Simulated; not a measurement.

How do energy, forces, pressure and gap of KRbMg14O15 change under moves of single atoms? Each case is one self-consistent run.

Computed with an electronic-structure code (DFT PBEsol, scalar-relativistic, plane waves, PAW, unless a step's input says otherwise).

## (1) The starting structure

It takes space group Pmm2 (No. 25, orthorhombic). The conventional cell has a = 4.169 Å, b = 8.576 Å, c = 10.424 Å, α = 90.00°, β = 90.00°, γ = 90.00°. K (site symmetry mm2) has 4 O at 2.39 to 2.43 Å in its first shell of neighbours. Rb (site symmetry mm2) has 5 O at 2.57 to 2.92 Å in its first shell of neighbours. Around Mg (site symmetry mm2) lie 6 O at 2.02 to 2.09 Å. Around Mg (site symmetry mm2) lie 5 O at 2.10 to 2.12 Å. Mg (site symmetry m) is surrounded by 6 O at 2.04 to 2.31 Å. Mg (site symmetry m) has 5 O at 2.06 to 2.31 Å in its first shell of neighbours. Mg (site symmetry mm2) is surrounded by 3 O at 1.95 to 2.00 Å. Mg (site symmetry mm2) is surrounded by 4 O at 2.01 to 2.09 Å. Only part of the 23 independent sites is listed.

As a file:

```cif
data_structure
_symmetry_space_group_name_H-M 'P 1'
_symmetry_Int_Tables_number 1
_cell_length_a 4.1691
_cell_length_b 8.5759
_cell_length_c 10.4244
_cell_angle_alpha 90.000
_cell_angle_beta 90.000
_cell_angle_gamma 90.000
_cell_volume 372.71
loop_
_atom_site_label
_atom_site_type_symbol
_atom_site_fract_x
_atom_site_fract_y
_atom_site_fract_z
_atom_site_occupancy
K1 K 0.00000 0.00000 0.91283 1
Rb1 Rb 0.00000 0.50000 0.44459 1
Mg1 Mg 0.00000 0.50000 0.98923 1
Mg2 Mg 0.00000 0.00000 0.47637 1
Mg3 Mg 0.50000 0.76579 0.99743 1
Mg4 Mg 0.50000 0.23421 0.99743 1
Mg5 Mg 0.50000 0.73940 0.57150 1
Mg6 Mg 0.50000 0.26060 0.57150 1
Mg7 Mg 0.50000 0.00000 0.70096 1
Mg8 Mg 0.50000 0.50000 0.78202 1
Mg9 Mg 0.50000 0.00000 0.22403 1
Mg10 Mg 0.50000 0.50000 0.17874 1
Mg11 Mg 0.00000 0.72368 0.77195 1
Mg12 Mg 0.00000 0.27632 0.77195 1
Mg13 Mg 0.00000 0.75623 0.18768 1
Mg14 Mg 0.00000 0.24377 0.18768 1
O1 O 0.00000 0.50000 0.79094 1
O2 O 0.00000 0.00000 0.27492 1
O3 O 0.00000 0.50000 0.18989 1
O4 O 0.50000 0.78598 0.77692 1
O5 O 0.50000 0.21402 0.77692 1
O6 O 0.50000 0.74211 0.20659 1
O7 O 0.50000 0.25788 0.20659 1
O8 O 0.50000 0.00000 0.03207 1
O9 O 0.50000 0.50000 0.98097 1
O10 O 0.50000 0.00000 0.51396 1
O11 O 0.50000 0.50000 0.58920 1
O12 O 0.00000 0.73610 0.98611 1
O13 O 0.00000 0.26391 0.98611 1
O14 O 0.00000 0.79390 0.58645 1
O15 O 0.00000 0.20610 0.58645 1
```

The structure comes from the Materials Project (structure only).

## (2) One atom moved

The change: atom 15 (Mg) moved by 0.09 Å.

input.yaml reads:

```yaml
crystal:
  lattice:
    - [4.169087, 0.0, 0.0]
    - [0.0, 8.575938, 0.0]
    - [0.0, 0.0, 10.424421]
  atoms:
    - { symbol: K, position: [0.0, 0.0, 0.912829] }
    - { symbol: Rb, position: [0.0, 0.5, 0.444594] }
    - { symbol: Mg, position: [0.0, 0.5, 0.989233] }
    - { symbol: Mg, position: [0.0, 0.0, 0.476373] }
    - { symbol: Mg, position: [0.5, 0.765792, 0.997431] }
    - { symbol: Mg, position: [0.5, 0.234208, 0.997431] }
    - { symbol: Mg, position: [0.5, 0.739404, 0.571503] }
    - { symbol: Mg, position: [0.5, 0.260596, 0.571503] }
    - { symbol: Mg, position: [0.5, 0.0, 0.700956] }
    - { symbol: Mg, position: [0.5, 0.5, 0.782016] }
    - { symbol: Mg, position: [0.5, 0.0, 0.224025] }
    - { symbol: Mg, position: [0.5, 0.5, 0.178737] }
    - { symbol: Mg, position: [0.0, 0.723676, 0.771951] }
    - { symbol: Mg, position: [0.0, 0.276324, 0.771951] }
    - { symbol: Mg, position: [0.0, 0.7667204789, 0.187681] }
    - { symbol: Mg, position: [0.0, 0.243774, 0.187681] }
    - { symbol: O, position: [0.0, 0.5, 0.79094] }
    - { symbol: O, position: [0.0, 0.0, 0.274922] }
    - { symbol: O, position: [0.0, 0.5, 0.189891] }
    - { symbol: O, position: [0.5, 0.785983, 0.776915] }
    - { symbol: O, position: [0.5, 0.214017, 0.776915] }
    - { symbol: O, position: [0.5, 0.742115, 0.206591] }
    - { symbol: O, position: [0.5, 0.257885, 0.206591] }
    - { symbol: O, position: [0.5, 0.0, 0.032072] }
    - { symbol: O, position: [0.5, 0.5, 0.980969] }
    - { symbol: O, position: [0.5, 0.0, 0.513963] }
    - { symbol: O, position: [0.5, 0.5, 0.589199] }
    - { symbol: O, position: [0.0, 0.736095, 0.986115] }
    - { symbol: O, position: [0.0, 0.263905, 0.986115] }
    - { symbol: O, position: [0.0, 0.793905, 0.58645] }
    - { symbol: O, position: [0.0, 0.206095, 0.58645] }
basis:
  ecutwfc: 420
kpoints:
  mp_grid: { grid: [8, 4, 4] }
hamiltonian:
  xc: pbesol
scf:
  occupations: { method: gaussian, width: 0.02 }
output:
  forces: true
  stress: true
  eigenvalues: true
```

Run with:

```sh
> dft run input.yaml --threads 4 --pin off --max-ram 7168MiB --backend cpu --events-out ev --progress --plain --runs-dir out
```

The log of the run (excerpt; [...] marks lines left out):

```text
Warning: RAYON_NUM_THREADS=4 ignored (pool sized by the plan → 4); use --threads N
[...]
Pseudopotentials: kind: paw
Pseudopotential: K, paw, valence charge 9, recommended cutoff 420 eV (normal), K.paw
Pseudopotential: Rb, paw, valence charge 9, recommended cutoff 420 eV (normal), Rb.paw
Pseudopotential: Mg, paw, valence charge 10, recommended cutoff 420 eV (normal), Mg.paw
Pseudopotential: O, paw, valence charge 6, recommended cutoff 420 eV (normal), O.paw
Functional definition: PBEsol
[...]
Crystal: 31 atoms, lattice volume = 372.713 Å³
Basis set: ecut = 420 eV, 7259 PW (Γ), exchange–correlation on 60×120×144 points (8 copies of the dense FFT grid, shifted against one another)
Bands: 155, of which v1, the nominal top of the filled ones, is band 124 counted from 1 (123 counted from 0)
Symmetry: 2 space group operations
Space group: Pm (ITA 6), of the structure as read, at distance tolerance 7.2e-5 Å
k-points: 50 of 128 (time reversal used)
[...]
SCF iter   1: F=—  HF=-39948.121630 eV  |F-HF|=—  |Δ(HF+E_count)|=         —  Δρ=1.37e-2  dr2=6.81e-1  ethr=1.77e-3  ⟨swp⟩=6.0  Hψ=31512  notcnv=0  defer=486
[...]
SCF iter  10: F=-39947.932757 eV  HF=-39947.932757 eV  |F-HF|=5.93e-9  |Δ(HF+E_count)|=   2.78e-8  Δρ=1.96e-6  dr2=1.24e-8  ethr=4.03e-11  ⟨swp⟩=3.0  Hψ=26218  notcnv=0
[...]
SCF converged after 10 iterations
Free energy (F): -39947.932757 eV
[...]
E sigma→0 (E₀):  -39947.932757 eV
Fermi energy:    7.445354 eV
[...]
--- Forces (eV/Å), atoms counted from 1 ---
  atom   1  K      0.00000000     0.01473425     0.06854667
  atom   2  Rb     0.00000000     0.02117167     0.02999924
  atom   3  Mg     0.00000000     0.05611903     0.10016292
  atom   4  Mg     0.00000000     0.00234352     0.09336683
  atom   5  Mg     0.00000000    -0.10917463     0.00017364
  atom   6  Mg     0.00000000     0.05828288     0.00314518
  atom   7  Mg     0.00000000    -0.06137480     0.03450677
  atom   8  Mg     0.00000000     0.06108207     0.03874374
[...]
--- Stress (GPa, compression-positive) ---
       -3.480895       0.000000       0.000000
        0.000000      -3.560093      -0.007501
        0.000000      -0.007501      -3.534112
  P = ⅓ Tr σ = -3.5250 GPa (-35.250 kbar)
--- Band table (eV; the first three rows and the last of 50) ---
[...]
```

Run time: 2.9 min. Hardware: 4 threads of Arm Neoverse N1, shared host; peak memory 2.5 GiB.

## (3) Changing settings: ecutwfc 300 eV, ecutrho_ratio 4, xc rpbe

input.yaml: that of step 2 with these lines changed.

```diff
@@ -38,3 +38,4 @@
 basis:
-  ecutwfc: 420
+  ecutwfc: "300 eV"
+  ecutrho_ratio: 4
 kpoints:
@@ -42,3 +43,3 @@
 hamiltonian:
-  xc: pbesol
+  xc: rpbe
 scf:
@@ -47,3 +48,3 @@
   forces: true
+  eigenvalues: true
   stress: true
-  eigenvalues: true
```

Run with:

```sh
> dft run input.yaml --threads 4 --pin off --max-ram 7168MiB --backend cpu --events-out ev --progress --plain --runs-dir out
```

The log of the run (excerpt; [...] marks lines left out):

```text
Warning: basis.ecutwfc = 300 eV is below the records' recommended 420 eV, and the density's cutoff is lower with it unless basis.ecutrho_ratio is high enough to keep the records' density cutoff: compare with a run at a higher cutoff
Warning: basis.ecutrho_ratio = 4 (ecutrho = 1200 eV) is below the records' recommended 1680 eV
Warning: RAYON_NUM_THREADS=4 ignored (pool sized by the plan → 4); use --threads N
[...]
[... 5 set-up lines as earlier in the session ...]
Functional definition: RPBE
[...]
Crystal: 31 atoms, lattice volume = 372.713 Å³
Basis set: ecut = 300 eV, 4355 PW (Γ), exchange–correlation on 48×100×120 points (8 copies of the dense FFT grid, shifted against one another)
[...]
SCF iter   1: F=—  HF=-40351.236140 eV  |F-HF|=—  |Δ(HF+E_count)|=         —  Δρ=1.65e-2  dr2=3.20e-1  ethr=1.77e-3  ⟨swp⟩=6.0  Hψ=32634  notcnv=0  defer=441
[...]
SCF iter  11: F=-40351.289106 eV  HF=-40351.289106 eV  |F-HF|=1.70e-8  |Δ(HF+E_count)|=   9.10e-9  Δρ=1.61e-6  dr2=1.13e-8  ethr=4.03e-11  ⟨swp⟩=11.1  Hψ=29138  notcnv=0
[...]
SCF converged after 11 iterations
Free energy (F): -40351.289106 eV
[...]
E sigma→0 (E₀):  -40351.289106 eV
Fermi energy:    7.855846 eV
[...]
--- Forces (eV/Å), atoms counted from 1 ---
  atom   1  K      0.00000000     0.01506415    -0.13475263
  atom   2  Rb     0.00000000     0.02211328    -0.13797540
  atom   3  Mg     0.00000000     0.05779774     0.12148518
  atom   4  Mg     0.00000000     0.00235483     0.03919784
  atom   5  Mg     0.00000000    -0.13821121    -0.02704887
  atom   6  Mg     0.00000000     0.08643602    -0.02421597
  atom   7  Mg     0.00000000    -0.04667464    -0.08439851
  atom   8  Mg     0.00000000     0.04634971    -0.08000584
[...]
--- Stress (GPa, compression-positive) ---
        4.169617       0.000000       0.000000
        0.000000       3.646923       0.002011
        0.000000       0.002012       3.290843
  P = ⅓ Tr σ = 3.7025 GPa (37.025 kbar)
--- Band table (eV; the first three rows and the last of 50) ---
[...]
```

It took 1.7 min on 4 threads of Arm Neoverse N1, shared host; peak memory 1.7 GiB.

```
    run     ending   energy change  pressure (GPa)  gap (eV)  force (eV/Å)  cycles     time
 step 2  converged               -            -3.5      1.91          0.50      10  2.9 min
variant  converged  not comparable             3.7      2.09          0.48      11  1.7 min
```

Total energies don't compare across a change of functional; the pressure goes from -3.5 to 3.7 GPa and the gap on the mesh goes from 1.91 to 2.09 eV. The cutoff and numerical grids changed too. The cutoff is under what these potentials recommend, as the log warns, so basis error is mixed in. Cost: 11 SCF cycles against 10, 1.7 min against 2.9 min.

## (4) Forces of step 2

Sizes of the forces (eV/Å): K1 0.07, Rb2 0.04, Mg3 0.11, Mg4 0.09, Mg5 0.11, Mg6 0.06, Mg7 0.07, Mg8 0.07, Mg9 0.03, Mg10 0.05, Mg11 0.13, Mg12 0.12, Mg13 0.15, Mg14 0.15, Mg15 0.50, Mg16 0.16, O17 0.01, O18 0.04, O19 0.07, O20 0.09, O21 0.09, O22 0.25, O23 0.12, O24 0.03, O25 0.01, O26 0.11, O27 0.07, O28 0.18, O29 0.13, O30 0.04, O31 0.04.

## (5) Summary of results

| step | case | energy (meV/atom) | pressure (GPa) | largest force (eV/Å) | gap on the mesh (eV) |
| --- | --- | --- | --- | --- | --- |
|  | listed cell, run earlier | 0 | -3.5 | 0.15 | 1.90 |
| 2 | one atom moved | +0.7 | -3.5 | 0.50 | 1.91 |

Energies are counted from the listed cell, with the smearing taken to zero. 

**Reading.** At the listed geometry the pressure is -3.5 GPa and the largest force 0.15 eV/Å: not this functional's equilibrium. 

These are semilocal Kohn-Sham gaps, which aren't the measured quantity. Such gaps usually fall short of the measured ones.
